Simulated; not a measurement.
# In3Pd2: one candidate structure, part 2 of 2

Where does In3Pd2 go from the start given, structure listed in a database for this formula (P-3m1, No. 164)?

DFT PBE, scalar-relativistic, plane waves, PAW. Earlier steps stand in the parts before.

### 4 Changing settings: xc lda, occupations.width 0.3

input.yaml

```yaml
crystal:
  lattice:
    - [4.6179324591, 0.0, 0.0]
    - [-2.3089662295, 3.9992468225, 0.0]
    - [0.0, 0.0, 5.6007757457]
  atoms:
    - { symbol: In, position: [0.0, 0.0, 0.0] }
    - { symbol: In, position: [0.3333333333, 0.6666666667, 0.6444991507] }
    - { symbol: In, position: [0.6666666667, 0.3333333333, 0.3555008493] }
    - { symbol: Pd, position: [0.3333333333, 0.6666666667, 0.1485405236] }
    - { symbol: Pd, position: [0.6666666667, 0.3333333333, 0.8514594764] }
basis:
  ecutwfc: 420
kpoints:
  mp_grid: { grid: [12, 12, 8] }
hamiltonian:
  xc: lda
scf:
  occupations: { method: gaussian, width: 0.3 }
output:
  forces: true
  eigenvalues: true
  stress: true
```

Started as:

```bash
dft run input.yaml --threads 1 --pin off --max-ram 2560MiB --backend cpu --events-out ev --progress --plain --runs-dir out
```

Log, shortened:

```text
Warning: RAYON_NUM_THREADS=1 ignored (pool sized by the plan → 1); use --threads N
[...]
Pseudopotentials: kind: paw
Pseudopotential: In, paw, valence charge 13, recommended cutoff 420 eV (normal), In.paw
Pseudopotential: Pd, paw, valence charge 18, recommended cutoff 420 eV (normal), Pd.paw
Functional definition: SPW92
[...]
Crystal: 5 atoms, lattice volume = 103.437 Å³
Basis set: ecut = 420 eV, 2029 PW (Γ)
Bands: 45, of which v1, the nominal top of the filled ones, is band 38 counted from 1 (37 counted from 0)
Symmetry: 12 space group operations
Space group: P-3m1 (ITA 164), of the structure as read, at distance tolerance 4.7e-5 Å
k-points: 131 of 1152
[...]
SCF iter   1: F=—  HF=-30063.102988 eV  |F-HF|=—  |Δ(HF+E_count)|=         —  Δρ=1.18e-2  dr2=1.44e-1  ethr=1.77e-3  ⟨swp⟩=5.6  Hψ=21296  notcnv=0
[...]
SCF iter   7: F=-30063.070788 eV  HF=-30063.070788 eV  |F-HF|=1.06e-9  |Δ(HF+E_count)|=   5.73e-8  Δρ=3.28e-6  dr2=5.96e-9  ethr=1.33e-10  ⟨swp⟩=8.8  Hψ=26054  notcnv=0
[...]
SCF converged after 7 iterations
Free energy (F): -30063.070788 eV
[...]
E sigma→0 (E₀):  -30063.035552 eV
Entropy (-TS):   -0.070473 eV (-14.095 meV/atom)
Fermi energy:    13.176495 eV
[...]
--- Forces (eV/Å), atoms counted from 1 ---
  atom   1  In     0.00000000     0.00000000     0.00000000
  atom   2  In     0.00000000     0.00000000     0.09240595
  atom   3  In    -0.00000000    -0.00000000    -0.09240595
  atom   4  Pd     0.00000000    -0.00000000    -0.09966345
  atom   5  Pd     0.00000000     0.00000000     0.09966345
[...]
--- Stress (GPa, compression-positive) ---
       -7.876456      -0.000000      -0.000000
       -0.000000      -7.876456       0.000000
       -0.000000       0.000000      -8.343161
  P = ⅓ Tr σ = -8.0320 GPa (-80.320 kbar)
--- Band table (eV; the first three rows and the last of 131) ---
[...]
```

Wall time 35 s (1 thread of Arm Neoverse V2, shared host); peak memory 0.62 GiB.

```csv
run,ending,energy change,pressure (GPa),gap (eV),force (eV/Å),cycles,time
step 3,converged,-,0.0,0.00,0.01,-,3.2 min
variant,converged,not comparable,-8.0,0.00,0.10,7,35 s
```

After a change of functional the difference of the totals has no physical meaning; the pressure goes from 0.0 to -8.0 GPa and the largest force goes from 0.01 to 0.10 eV/Å. The smearing changed too.

### 5 Results

What follows sums up all 2 parts. Changes of volume or cell count from the first structure of part 1.

Formation energies count from the elements, computed with the same settings in runs not shown here.

```
                          quantity                                                                       value
                              cell  a = 4.618 Å, b = 4.618 Å, c = 5.601 Å, α = 90.00°, β = 90.00°, γ = 120.00°
                       space group                                                             P-3m1 (No. 164)
                            volume                                                               20.69 Å³/atom
                   gap on the mesh                                                                none (metal)
formation energy from the elements                                                              -0.465 eV/atom
```

The space group stayed P-3m1, and from the first guess the volume went from 20.05 to 20.69 Å³/atom. With -0.46 eV/atom it lies under the elements, which doesn't yet make it stable against other compounds of them.
